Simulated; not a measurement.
**Al₃Pt₂: a normal mode against strain**

Aim: map the energy of Al₃Pt₂ (P-3m1, No. 164; 5 atoms in the cell) over two coordinates, and find its wells, ridges and stiffness.

Program: an electronic-structure code. Level of theory: DFT PBEsol, scalar-relativistic, plane waves, PAW. These are calculated values, not measurements.

9 further runs of the same task are left out: 9 set aside as unsound or not needed.

## Step 1: The system as given

It takes space group P-3m1 (No. 164, trigonal). Conventional cell: a = 4.207 Å, b = 4.207 Å, c = 5.189 Å, α = 90.00°, β = 90.00°, γ = 120.00°. Al (site symmetry -3m) is surrounded by 6 Pt at 2.58 Å. Al (site symmetry 3m) is surrounded by 5 Pt at 2.49 to 2.69 Å and 3 Al at 2.87 Å. Pt (site symmetry 3m) is surrounded by 8 Al at 2.49 to 2.69 Å.

Coordinates:

```cif
data_structure
_symmetry_space_group_name_H-M 'P 1'
_symmetry_Int_Tables_number 1
_cell_length_a 4.2071
_cell_length_b 4.2071
_cell_length_c 5.1890
_cell_angle_alpha 90.000
_cell_angle_beta 90.000
_cell_angle_gamma 120.000
_cell_volume 79.54
loop_
_atom_site_label
_atom_site_type_symbol
_atom_site_fract_x
_atom_site_fract_y
_atom_site_fract_z
_atom_site_occupancy
Al1 Al 0.00000 0.00000 0.00000 1
Al2 Al 0.33333 0.66667 0.64683 1
Al3 Al 0.66667 0.33333 0.35317 1
Pt1 Pt 0.33333 0.66667 0.16613 1
Pt2 Pt 0.66667 0.33333 0.83387 1
```

Source of the structure: the Materials Project (structure only).

## Step 2: Probe: one point at the start

Contents of input.yaml:

```yaml
crystal:
  lattice:
    - [4.2071400339, 0.0, 0.0]
    - [-2.103570017, 3.6434901467, 0.0]
    - [0.0, 0.0, 5.18896172]
  atoms:
    - { symbol: Al, position: [0.0, 0.0, 0.0] }
    - { symbol: Al, position: [0.33333333, 0.66666667, 0.64683023] }
    - { symbol: Al, position: [0.66666667, 0.33333333, 0.35316977] }
    - { symbol: Pt, position: [0.33333333, 0.66666667, 0.1661255] }
    - { symbol: Pt, position: [0.66666667, 0.33333333, 0.8338745] }
basis:
  ecutwfc: 420
kpoints:
  mp_grid: { grid: [6, 6, 4] }
hamiltonian:
  xc: pbesol
scf:
  occupations: { method: gaussian, width: 0.1 }
output:
  forces: true
  stress: true
  eigenvalues: true
```

The run is started by

```sh
dft run input.yaml --threads 4 --pin off --max-ram 8192MiB --backend cpu --events-out ev --progress --plain --runs-dir out
```

The program printed, shortened:

```text
Warning: RAYON_NUM_THREADS=4 ignored (pool sized by the plan → 4); use --threads N
[...]
Pseudopotentials: kind: paw
Pseudopotential: Al, paw, valence charge 3, recommended cutoff 420 eV (normal), Al.paw
Pseudopotential: Pt, paw, valence charge 18, recommended cutoff 420 eV (normal), Pt.paw
Functional definition: PBEsol
[...]
Crystal: 5 atoms, lattice volume = 79.540 Å³
Basis set: ecut = 420 eV, 1535 PW (Γ), exchange–correlation on 60×60×72 points (8 copies of the dense FFT grid, shifted against one another)
Bands: 28, of which v1, the nominal top of the filled ones, is band 23 counted from 1 (22 counted from 0)
Symmetry: 12 space group operations
Space group: P-3m1 (ITA 164), of the structure as read, at distance tolerance 4.3e-5 Å
[...]
SCF converged after 7 iterations
Free energy (F): -26346.236005 eV
[...]
E sigma→0 (E₀):  -26346.232172 eV
Entropy (-TS):   -0.007666 eV (-1.533 meV/atom)
Fermi energy:    13.890967 eV
[...]
--- Forces (eV/Å), atoms counted from 1 ---
  atom   1  Al     0.00000000    -0.00000000     0.00000000
  atom   2  Al     0.00000000    -0.00000000     0.00759813
  atom   3  Al    -0.00000000     0.00000000    -0.00759813
  atom   4  Pt    -0.00000000     0.00000000    -0.08534926
  atom   5  Pt     0.00000000    -0.00000000     0.08534926
[...]
--- Stress (GPa, compression-positive) ---
       -0.170595       0.000000      -0.000000
        0.000000      -0.170595       0.000000
       -0.000000       0.000000      -0.527970
  P = ⅓ Tr σ = -0.2897 GPa (-2.897 kbar)
--- Band table (eV; the first three rows and the last of 24) ---
[... band rows left out ...]
[...]
```

Wall time 1 s (4 threads of Arm Neoverse V2, shared host); peak memory 0.38 GiB.

From the probe: pressure -0.3 GPa, largest force 0.09 eV/Å, gap on this mesh none (metal). The gap decides the next run's mesh: 12×12×8 points.

## Step 3: Relaxing cell and atoms

Edit input.yaml of step 2 so:

```diff
@@ -14,3 +14,3 @@
 kpoints:
-  mp_grid: { grid: [6, 6, 4] }
+  mp_grid: { grid: [12, 12, 8] }
 hamiltonian:
@@ -23 +23,10 @@
   eigenvalues: true
+  write_density: true
+  write_potential: true
+  elf: true
+  volumetric_format: npy
+relax:
+  adjacent_minimum: "off"
+  f_tol: 0.005
+  max_steps: 80
+  cell: { stress_tol: 0.05 }
```

The run is started by

```sh
dft run input.yaml --threads 4 --pin off --max-ram 8192MiB --backend cpu --events-out ev --progress --plain --runs-dir out
```

The program printed:

```text
Warning: RAYON_NUM_THREADS=4 ignored (pool sized by the plan → 4); use --threads N
Engine: dft, aarch64-unknown-linux-gnu
[... 4 set-up lines as earlier in the session ...]
  exchange = pbesol_x
  correlation = pbesol_c
Crystal: 5 atoms, lattice volume = 79.540 Å³
Basis set: ecut = 420 eV, 1535 PW (Γ), exchange–correlation on 60×60×72 points (8 copies of the dense FFT grid, shifted against one another)
Bands: 28, of which v1, the nominal top of the filled ones, is band 23 counted from 1 (22 counted from 0)
[... 2 set-up lines as earlier in the session ...]
k-points: 131 of 1152
Non-local potential: Al, projectors of the file, l = 0: 2, l = 1: 2, l = 2: 1
Non-local potential: Pt, projectors of the file, l = 0: 3, l = 1: 2, l = 2: 2, l = 3: 1
PAW form: soft (Blöchl's): semilocal exchange-correlation on the pseudo side does not see the compensation charge
PAW frozen core: Al, regenerated for the run's functional, and the local potential with it (the file was generated under x = pbe(κ = 0.804, μ = 0.2195149727645171), c = pbe(β = 0.06672455060314922))
PAW frozen core: Pt, regenerated for the run's functional, and the local potential with it (the file was generated under x = pbe(κ = 0.804, μ = 0.2195149727645171), c = pbe(β = 0.06672455060314922))
PAW one-centre angular grid: Al, 110 points (default); XC on 64 Gauss nodes
PAW one-centre angular grid: Pt, 590 points (default); XC on 64 Gauss nodes
Initial density: superposition of atomic densities (neutral atoms: chi_scale 0, normalization atom), corrected by the library's trained network
Initial wavefunctions: pseudopotential atomic-orbital guess
Functional: x = pbesol(κ = 0.804, μ = 0.12345679012345678), c = pbesol(β = 0.046)
SCF iter   1: F=—  HF=-26346.226394 eV  |F-HF|=—  |Δ(HF+E_count)|=         —  Δρ=3.75e-3  dr2=1.45e-2  ethr=1.77e-3  ⟨swp⟩=6.3  Hψ=16686  notcnv=0
preconditioner: auto → Kerker (q_TF=auto, 2.481 Å⁻¹)  [metal: Δε(μ)=0.033 eV  Ē_g=8.010 eV  σ=0.100 eV  W_gap=0.18  n_scr=22 (ndim 8)  ℏωp=22.4 eV  f_vac=0.004  D(μ)=1.16/eV (n_scr^D=2)]
SCF iter   2: F=—  HF=-26346.224875 eV  |F-HF|=—  |Δ(HF+E_count)|=   1.52e-3  Δρ=1.93e-3  dr2=3.32e-3  ethr=3.22e-5  ⟨swp⟩=1.6  Hψ=4912  notcnv=0
SCF iter   3: F=—  HF=-26346.224409 eV  |F-HF|=—  |Δ(HF+E_count)|=   4.66e-4  Δρ=5.94e-4  dr2=5.43e-4  ethr=7.37e-6  ⟨swp⟩=2.2  Hψ=5181  notcnv=0
SCF iter   4: F=—  HF=-26346.224310 eV  |F-HF|=—  |Δ(HF+E_count)|=   9.85e-5  Δρ=1.42e-4  dr2=1.44e-5  ethr=1.21e-6  ⟨swp⟩=2.0  Hψ=5065  notcnv=0
SCF iter   5: F=—  HF=-26346.224308 eV  |F-HF|=—  |Δ(HF+E_count)|=   2.04e-6  Δρ=2.99e-5  dr2=1.15e-6  ethr=3.20e-8  ⟨swp⟩=2.0  Hψ=5349  notcnv=0
SCF iter   6: F=—  HF=-26346.224309 eV  |F-HF|=—  |Δ(HF+E_count)|=   3.18e-7  Δρ=8.70e-6  dr2=1.27e-7  ethr=2.56e-9  ⟨swp⟩=2.0  Hψ=5186  notcnv=0
SCF iter   7: F=-26346.224309 eV  HF=-26346.224309 eV  |F-HF|=9.15e-9  |Δ(HF+E_count)|=   4.29e-9  Δρ=2.71e-6  dr2=1.74e-8  ethr=2.22e-10  ⟨swp⟩=11.9  Hψ=23801  notcnv=0
SCF 1 converged in 7 iterations: F = -26346.224309 eV  dr2 = 1.74e-8
relax step   1: F+E_penalty+E_count = -26346.22430861 eV  Δ(F+E_penalty+E_count) = +0.000e0 eV  max|allowed force component| = 1.132e-1 eV/Å  Δτ_max = 0.0000 Å  P = -0.351 GPa  Ω = 79.540 Å³  (7 SCF iters, dr2 threshold 1.00e-7 eV, accepted)
Crystal: 5 atoms, lattice volume = 79.249 Å³
Initial density: handed on by an earlier stage of this run
Initial wavefunctions: those handed on with the density
iter 1 solved again at ethr=1.38e-6 eV; its pass at ethr=3.10e-3 eV (dr2=6.19e-4 eV) is discarded
SCF iter   1: F=—  HF=-26346.225666 eV  |F-HF|=—  |Δ(HF+E_count)|=         —  Δρ=1.26e-3  dr2=6.89e-4  ethr=1.38e-6  ⟨swp⟩=2.1  Hψ=18079  notcnv=0
preconditioner: auto → Kerker (q_TF=auto, 2.483 Å⁻¹)  [metal: Δε(μ)=0.036 eV  Ē_g=8.022 eV  σ=0.100 eV  W_gap=0.20  n_scr=22 (ndim 8)  ℏωp=22.5 eV  f_vac=0.002  D(μ)=1.18/eV (n_scr^D=2)]
SCF iter   2: F=—  HF=-26346.225513 eV  |F-HF|=—  |Δ(HF+E_count)|=   1.53e-4  Δρ=6.51e-4  dr2=1.74e-4  ethr=1.38e-6  ⟨swp⟩=2.0  Hψ=5439  notcnv=0
SCF iter   3: F=—  HF=-26346.225446 eV  |F-HF|=—  |Δ(HF+E_count)|=   6.63e-5  Δρ=1.44e-4  dr2=1.78e-5  ethr=3.86e-7  ⟨swp⟩=2.1  Hψ=5700  notcnv=0
SCF iter   4: F=—  HF=-26346.225442 eV  |F-HF|=—  |Δ(HF+E_count)|=   4.80e-6  Δρ=3.29e-5  dr2=3.19e-6  ethr=3.96e-8  ⟨swp⟩=2.4  Hψ=5547  notcnv=0
SCF iter   5: F=-26346.225441 eV  HF=-26346.225441 eV  |F-HF|=2.10e-8  |Δ(HF+E_count)|=   8.59e-7  Δρ=7.42e-6  dr2=8.46e-8  ethr=1.11e-9  ⟨swp⟩=7.2  Hψ=25119  notcnv=0
SCF 2 converged in 5 iterations: F = -26346.225441 eV  dr2 = 8.46e-8
relax step   2: F+E_penalty+E_count = -26346.22544063 eV  Δ(F+E_penalty+E_count) = -1.132e-3 eV  max|allowed force component| = 2.128e-2 eV/Å  Δτ_max = 0.0103 Å  P = +0.231 GPa  Ω = 79.249 Å³  energy of the carried Pulay correction = +1.002e-4 eV  (5 SCF iters, dr2 threshold 5.00e-7 eV, accepted)
Crystal: 5 atoms, lattice volume = 79.357 Å³
iter 1 solved again at ethr=1.24e-7 eV; its pass at ethr=3.10e-3 eV (dr2=5.58e-5 eV) is discarded
SCF iter   1: F=—  HF=-26346.225581 eV  |F-HF|=—  |Δ(HF+E_count)|=         —  Δρ=2.81e-4  dr2=6.55e-5  ethr=1.24e-7  ⟨swp⟩=2.2  Hψ=17692  notcnv=0
preconditioner: auto → Kerker (q_TF=auto, 2.482 Å⁻¹)  [metal: Δε(μ)=0.037 eV  Ē_g=8.013 eV  σ=0.100 eV  W_gap=0.21  n_scr=22 (ndim 8)  ℏωp=22.4 eV  f_vac=0.002  D(μ)=1.18/eV (n_scr^D=2)]
SCF iter   2: F=—  HF=-26346.225558 eV  |F-HF|=—  |Δ(HF+E_count)|=   2.31e-5  Δρ=1.29e-4  dr2=9.04e-6  ethr=1.24e-7  ⟨swp⟩=2.4  Hψ=5224  notcnv=0
SCF iter   3: F=—  HF=-26346.225556 eV  |F-HF|=—  |Δ(HF+E_count)|=   2.62e-6  Δρ=4.27e-5  dr2=1.05e-6  ethr=2.01e-8  ⟨swp⟩=2.5  Hψ=5542  notcnv=0
SCF iter   4: F=-26346.225555 eV  HF=-26346.225555 eV  |F-HF|=4.34e-8  |Δ(HF+E_count)|=   3.08e-7  Δρ=6.05e-6  dr2=6.11e-8  ethr=4.59e-10  ⟨swp⟩=9.4  Hψ=24730  notcnv=0
SCF 3 converged in 4 iterations: F = -26346.225555 eV  dr2 = 6.11e-8
relax step   3: F+E_penalty+E_count = -26346.22555517 eV  Δ(F+E_penalty+E_count) = -1.145e-4 eV  max|allowed force component| = 3.567e-3 eV/Å  Δτ_max = 0.0017 Å  P = +0.015 GPa  Ω = 79.357 Å³  energy of the carried Pulay correction = +6.287e-5 eV  (4 SCF iters, dr2 threshold 2.07e-7 eV, accepted)
Initial wavefunctions: pseudopotential atomic-orbital guess (no wavefunctions were taken with the density)
iter 1 solved again at ethr=8.73e-8 eV; its pass at ethr=3.10e-3 eV (dr2=3.93e-5 eV) is discarded
SCF iter   1: F=—  HF=-26346.225497 eV  |F-HF|=—  |Δ(HF+E_count)|=         —  Δρ=7.25e-6  dr2=4.95e-8  ethr=8.73e-8  ⟨swp⟩=3.7  Hψ=26661  notcnv=0
preconditioner: auto → Kerker (q_TF=auto, 2.482 Å⁻¹)  [metal: Δε(μ)=0.037 eV  Ē_g=8.012 eV  σ=0.100 eV  W_gap=0.21  n_scr=22 (ndim 8)  ℏωp=22.4 eV  f_vac=0.002  D(μ)=1.18/eV (n_scr^D=2)]
SCF iter   2: F=—  HF=-26346.225488 eV  |F-HF|=—  |Δ(HF+E_count)|=   9.52e-6  Δρ=5.05e-6  dr2=3.33e-8  ethr=1.10e-10  ⟨swp⟩=2.5  Hψ=6549  notcnv=0
SCF iter   3: F=—  HF=-26346.225488 eV  |F-HF|=—  |Δ(HF+E_count)|=   8.07e-9  Δρ=1.64e-6  dr2=2.04e-9  ethr=7.39e-11  ⟨swp⟩=2.1  Hψ=5329  notcnv=0
SCF iter   4: F=—  HF=-26346.225488 eV  |F-HF|=—  |Δ(HF+E_count)|=  1.46e-10  Δρ=1.05e-6  dr2=6.14e-10  ethr=4.54e-12  ⟨swp⟩=2.5  Hψ=5460  notcnv=0
SCF iter   5: F=—  HF=-26346.225488 eV  |F-HF|=—  |Δ(HF+E_count)|=  2.91e-11  Δρ=3.95e-7  dr2=1.90e-10  ethr=1.36e-12  ⟨swp⟩=1.1  Hψ=3714  notcnv=0
SCF iter   6: F=-26346.225488 eV  HF=-26346.225488 eV  |F-HF|=1.46e-11  |Δ(HF+E_count)|=  2.55e-11  Δρ=1.11e-7  dr2=1.73e-11  ethr=1.00e-12  ⟨swp⟩=5.2  Hψ=17330  notcnv=0
SCF 4 converged in 6 iterations: F = -26346.225488 eV  dr2 = 1.73e-11
relax step   4: F+E_penalty+E_count = -26346.22548754 eV  Δ(F+E_penalty+E_count) = +6.763e-5 eV  max|allowed force component| = 3.650e-3 eV/Å  Δτ_max = 0.0000 Å  P = +0.015 GPa  Ω = 79.357 Å³  stress off target by 2.91e-2 GPa  SCF on the basis re-selected at this cell (its energy is not comparable with the rows above)  (6 SCF iters)
basis re-selected at this cell: Δ(F+E_penalty+E_count) = +6.763e-5 eV, ΔP = -0.000 GPa vs the last step (what re-selecting the basis moved, of the pressure what is left beyond the Pulay correction that the steps carried, after the strain that the cell walked since its last selection, with what the two solves' SCF thresholds leave and, on support functions, any second-order correction that the steps lacked; it is no measure of the basis error at this ecutwfc). This SCF's stress stands 2.91e-2 GPa from its target on what of the cell is left free (relax.cell.stress_tol is 5.00e-2 GPa) and its largest allowed force component is 3.65e-3 eV/Å (relax.f_tol is 5.00e-3 eV/Å): within both
SCF converged after 6 iterations
Free energy (F): -26346.225488 eV
Harris-Foulkes:  -26346.225488 eV  (|F-HF|=1.46e-11)
Internal energy: -26346.219588 eV  (E = F + TS)
E sigma→0 (E₀):  -26346.222538 eV
Entropy (-TS):   -0.005900 eV (-1.180 meV/atom)
Fermi energy:    13.754570 eV
--- Per-component energies (eV) ---
  E_band       = -551.134239
  E_kinetic    = 1353.540929
  E_local      = -5258.146803  (includes V_loc(G=0)·N_el)
  E_nonlocal   = 431.625166
  E_hartree    = 2107.586824
  E_xc         = -643.987661
  E_vxc        = -699.100911  (∫ρ·V_xc dr)
  E_paw        = -19996.918955  (= ΣΔE_a)
  E_vpaw       = -594.226732  (= ΣTr[D̂ρ^β])
  E_aug_tail   = 0.000362  (compensation charges beyond the density's cutoff)
  E_ewald      = -4340.550829
  E_core_change = 0.631379  (= ΣΔE_core)
  E_smearing   = -0.005900  (= −TS)
  E_closure    = -0.000000  (closes the sum)
  Σ components = -26346.225488   (vs F -26346.225488, Δ=0.00e0)
--- Forces (eV/Å), atoms counted from 1 ---
  atom   1  Al     0.00000000     0.00000000     0.00000000
  atom   2  Al    -0.00000000    -0.00000000     0.00365041
  atom   3  Al     0.00000000     0.00000000    -0.00365041
  atom   4  Pt     0.00000000     0.00000000    -0.00210801
  atom   5  Pt     0.00000000    -0.00000000     0.00210801
  max |Σ_I F_I| component: 9.25e-18 eV/Å
--- Stress (GPa, compression-positive) ---
        0.029118       0.000000       0.000000
        0.000000       0.029118      -0.000000
        0.000000      -0.000000      -0.014358
  P = ⅓ Tr σ = 0.0146 GPa (0.146 kbar)
--- Band table (eV; the first three rows and the last of 131) ---
  k-point 0: bands = ["-85.3897", "-85.3835", "-39.6317", "-39.6044", "-39.6044", "-39.5814", "-39.5538", "-39.5538", "2.6731", "6.6321", "7.8810", "7.8810", "7.9018", "8.5217", "8.5217", "9.7411", "9.7411", "10.9348", "10.9348", "11.0177", "11.6138", "15.1959", "15.1959", "16.8155", "17.7843", "17.7843", "17.9103", "19.2698"]
  k-point 1: bands = ["-85.3897", "-85.3835", "-39.6316", "-39.6044", "-39.6044", "-39.5816", "-39.5538", "-39.5538", "2.7607", "6.4669", "7.8178", "7.8518", "7.8518", "8.5077", "8.5077", "9.8027", "9.8027", "10.5698", "10.9396", "10.9396", "12.4943", "15.2702", "15.2702", "16.6984", "17.7194", "17.7194", "17.8119", "19.1510"]
  k-point 2: bands = ["-85.3897", "-85.3835", "-39.6313", "-39.6044", "-39.6044", "-39.5821", "-39.5539", "-39.5539", "3.0114", "5.9688", "7.7374", "7.7893", "7.7893", "8.4669", "8.4669", "9.9721", "9.9721", "10.2581", "10.9249", "10.9249", "13.9057", "15.5012", "15.5012", "16.4032", "17.4988", "17.4988", "17.6191", "18.9055"]
  k-point 130: bands = ["-85.3866", "-85.3866", "-39.6295", "-39.6295", "-39.6140", "-39.5575", "-39.5575", "-39.5468", "6.6741", "6.9487", "6.9487", "7.3691", "7.3691", "8.3862", "9.0248", "9.1433", "9.1433", "10.0019", "10.8057", "10.8057", "11.3178", "11.3178", "11.3549", "14.0658", "18.7083", "19.8906", "19.8906", "21.0365"]
--- Relaxed structure (3 steps of the walk, 3 accepted, 1 SCFs on fresh bases) ---
  F+E_penalty+E_count = -26346.22548754 eV   max|allowed force component| = 3.650e-3 eV/Å   (the final SCF, on the basis selected at the relaxed cell)
  cell:  # Å, volume = 79.3571 Å³
    - [4.206147673238784, 2.8860834950890492e-11, -3.2132835108100386e-19]
    - [-2.103073836644386, 3.642630737079165, 6.426567021619707e-19]
    - [-3.9631685655339543e-19, 6.864409314355444e-19, 5.179476553563592]
  atoms:
    - { symbol: Al, position: [1.2946687223859427e-34, 5.484171047092431e-35, -7.521982299279356e-20] }
    - { symbol: Al, position: [0.3333333333333334, 0.6666666666666666, 0.6465371122122447] }
    - { symbol: Al, position: [0.6666666666666669, 0.3333333333333333, 0.35346288778775536] }
    - { symbol: Pt, position: [0.3333333333333334, 0.6666666666666666, 0.16447024530704732] }
    - { symbol: Pt, position: [0.6666666666666669, 0.3333333333333333, 0.8355297546929528] }
```

It took 17 s on 4 threads of Arm Neoverse V2, shared host; peak memory 0.55 GiB.

The steps of the relaxation:

| step | energy from step 1 (eV/cell) | largest force component (eV/Å) | pressure (GPa) | volume (Å³) |
| --- | --- | --- | --- | --- |
| 1 | 0.0000 | 0.1132 | -0.35 | 79.54 |
| 2 | -0.0011 | 0.0213 | 0.23 | 79.25 |
| 3 | -0.0012 | 0.0036 | 0.02 | 79.36 |
| 4 | -0.0012 | 0.0037 | 0.01 | 79.36 |

Step 1 is the start. Step 4 repeats the geometry before it on a plane-wave basis chosen anew for that cell, so its energy need not be comparable with the rows above.

|  | before | after | change |
| --- | --- | --- | --- |
| a (Å) | 4.207 | 4.206 | 0.0 % |
| b (Å) | 4.207 | 4.206 | 0.0 % |
| c (Å) | 5.189 | 5.179 | -0.2 % |
| volume (Å³/atom) | 15.91 | 15.87 | -0.2 % |
| shortest distance (Å) | 2.494 | 2.497 | +0.1 % |
| space group (0.01 Å) | P-3m1 | P-3m1 | same |

Forces and stress were held to the start's 12 operations: a distortion of lower symmetry was not tested.

Density in a lattice plane of the grid's cell (edges 4.21 and 5.18 Å, at 0.333 of the third edge), which holds Al and Pt.

Ten even steps from '0' (0.06 e/Å³) to '9' (11.45 e/Å³):
```
00000000001234431000
00000000002467763100
00000000012589974200
00000000012589974200
00000000001356642100
00000000000122221000
00000000000000000000
00000000000000000000
00000000000000000000
00000000000000000000
00000000000000000000
00000000000000000000
00000000000000000000
00000000000000000000
00000000000000000000
00000000000000000000
00000000000000000000
00000000000000000000
00000000000000000000
00000000000011100000
```
Columns run along the first of these edges and rows up along the second, over one cell in 20 and 20 even steps from the bottom left corner. Atoms in the plane (fractional): Al at (0.67, 0.35), Pt at (0.67, 0.84).

ELF in the same plane.

Ten even steps from ' ' (0.03) to '@' (0.69):
```
++++******++++====--++**%%%%%%##**======
++++++++++++++======**%%@@@@@@@@%%**====
++++++++++++++++==++##@@@@@@@@@@%%**====
++**++++++****++==++##@@@@@@@@@@%%**++==
****++++++******++++**##@@@@@@%%##++++++
****++==++++******++==++**####**++==++**
****==--==++********++==++++++++==++****
**++------==++****####************####**
++==--------==++**##%%@@@@@@@@@@%%%%##**
====------====++**##%%%%%%%%%%%%%%##**++
++==========++++****++--::....::==++**++
**++++++++++++****++::          ..--****
****++++++++**####**--    ....    ==####
****++++++++**######==..        ::++####
**++++++++++****####**--..    ..==**####
++++++++++++++++********++====++********
++++++**++++++++++++++************++++++
++++******++++++======++++++++++========
++++******++++++====----========--======
++++********++++==----==++**++++==----==
```
Columns run along the first of these edges and rows up along the second, over one cell in 20 and 20 even steps from the bottom left corner. Atoms in the plane (fractional): Al at (0.67, 0.35), Pt at (0.67, 0.84).

Both are smooth fields of the valence electrons: close to the nuclei they are not physical.

Maxima of ELF outside the ion cores: 0.71 on the Al–Pt line, 1.0 Å from Al.

## Step 4: Reference cell

Contents of input.yaml:

```yaml
crystal:
  lattice:
    - [4.2061476732, 0.0, 0.0]
    - [-2.1030738366, 3.6426307371, 0.0]
    - [0.0, 0.0, 5.1794765536]
  atoms:
    - { symbol: Al, position: [0.0, 0.0, 0.0] }
    - { symbol: Al, position: [0.3333333333, 0.6666666667, 0.6465371122] }
    - { symbol: Al, position: [0.6666666667, 0.3333333333, 0.3534628878] }
    - { symbol: Pt, position: [0.3333333333, 0.6666666667, 0.1644702453] }
    - { symbol: Pt, position: [0.6666666667, 0.3333333333, 0.8355297547] }
basis:
  ecutwfc: 420
kpoints:
  mp_grid: { grid: [12, 12, 8] }
hamiltonian:
  xc: pbesol
scf:
  occupations: { method: gaussian, width: 0.15 }
output:
  forces: true
  stress: true
  eigenvalues: true
```

The run is started by

```sh
dft run input.yaml --threads 4 --pin off --max-ram 8192MiB --backend cpu --events-out ev --progress --plain --runs-dir out
```

The program printed, shortened:

```text
Warning: RAYON_NUM_THREADS=4 ignored (pool sized by the plan → 4); use --threads N
[...]
[... 4 set-up lines as earlier in the session ...]
[...]
Crystal: 5 atoms, lattice volume = 79.357 Å³
[...]
  atom   2  Al     0.00000000    -0.00000000     0.00239121
  atom   3  Al     0.00000000     0.00000000    -0.00239121
  atom   4  Pt     0.00000000     0.00000000    -0.00303043
  atom   5  Pt     0.00000000    -0.00000000     0.00303043
[...]
--- Stress (GPa, compression-positive) ---
        0.014178      -0.000000       0.000000
        0.000000       0.014178       0.000000
        0.000000       0.000000       0.022027
  P = ⅓ Tr σ = 0.0168 GPa (0.168 kbar)
--- Band table (eV; the first three rows and the last of 131) ---
[... band rows left out ...]
[...]
```

Run time: 3.7 s. Hardware: 4 threads of Arm Neoverse V2, shared host; peak memory 0.51 GiB.

(Continued in part 2 of 3.)
